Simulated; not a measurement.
# TaH (singlet): trial inputs and their diagnosis at distance Ta1–H2 = 2.107 Å

1 input is run for TaH (singlet) as typed; the log has to tell whether the result can be used and what must change.

The runs use an electronic-structure code, Gaussian basis; the settings change from run to run.

24 further runs of the same task are left out: 2 for a known fault of the program, 18 that didn't finish, 4 set aside as unsound or not needed.

## 1. The geometry

The geometry derives from a PBE0/def2-TZVP stationary point (not a proven minimum). One bond is set to the value named and the two fragments are kept rigid. No spin-orbit coupling is included. Elements past krypton take def2 core potentials.

2 atoms, charge 0, spin multiplicity 1.

Atoms are counted from 1 here; the program's logs count them from 0.

Bond lengths: Ta1–H2 2.107 Å.

Coordinates:

```
Ta    0.0000    0.0000    0.0000
H     0.0000    0.0000    2.1070
```

## 2. Input 1

in.yaml reads:

```yaml
crystal:
  periodic: [false, false, false]
  atoms:
    - {symbol: Ta, position_ang: [0.000000, 0.000000, 0.000000]}
    - {symbol: H, position_ang: [0.000000, 0.000000, 2.107000]}
basis:
  gaussian: {orbitals: def2-SVP}
correlation: {active_space: {ras: {orbitals: [7, 0, 30], electrons: 11, max_holes: 2, max_particles: 2}, fixed_orbitals: true}}
output: {forces: true}
```

On the command line:

```console
> dft run in.yaml --threads 1 --pin off --events-out ev --progress --plain --max-ram 2393MiB
```

Log:

```text
Functional definition: HF
  name "HF"
  cite "Fock, Z. Phys. 61, 126 (1930) doi:10.1007/BF01340294"
  parent pbe
  exchange = exact_x
  correlation = 0
370 factors; integrals over basis functions are off by at most 1.8e-3 eV
mean field evaluation 1: about -1542.1101 eV, gradient 1.7e1 eV
mean field evaluation 2: about -1542.1150 eV, gradient 1.7e1 eV
mean field evaluation 4: about -1543.8166 eV, gradient 2.4e0 eV
mean field evaluation 8: about -1543.9972 eV, gradient 4.1e-1 eV
mean field evaluation 16: about -1544.0050 eV, gradient 9.1e-1 eV
mean field evaluation 32: about -1544.2818 eV, gradient 3.7e-1 eV
mean field evaluation 64: about -1544.0035 eV, gradient 3.3e-1 eV
mean field evaluation 96: about -1541.6745 eV, gradient 1.9e0 eV
mean field evaluation 128: about -1544.2874 eV, gradient 2.5e-1 eV
mean field evaluation 160: about -1543.2321 eV, gradient 5.3e0 eV
mean field evaluation 192: about -1544.0044 eV, gradient 1.4e-5 eV
mean field -1544.28883939 eV, -56.7515680909 hartree, gradient 1.4e-6 eV, S^2 0.000000; 15 other end points of the search recorded, 0 dependent functions left out
reference -1544.28883939 eV, -56.7515680909 hartree; 7, 7 occupied and 30, 30 virtual orbitals, 370 factors
Error: 11 electrons in 37 orbitals form no window around the highest filled level of the reference
```

It took 0.45 s on 1 thread of Arm Neoverse V2, shared host.

Diagnosis: The run stopped with an error. The electron count of the restricted space is wrong. Cure: count the correlated electrons again.

## 3. Summary

| input | level | ended | cause | time |
| --- | --- | --- | --- | --- |
| 1 | CISD/def2-SVP | stopped by an error | the electron count of the restricted space is wrong | 0.45 s |

1 stopped by an error.
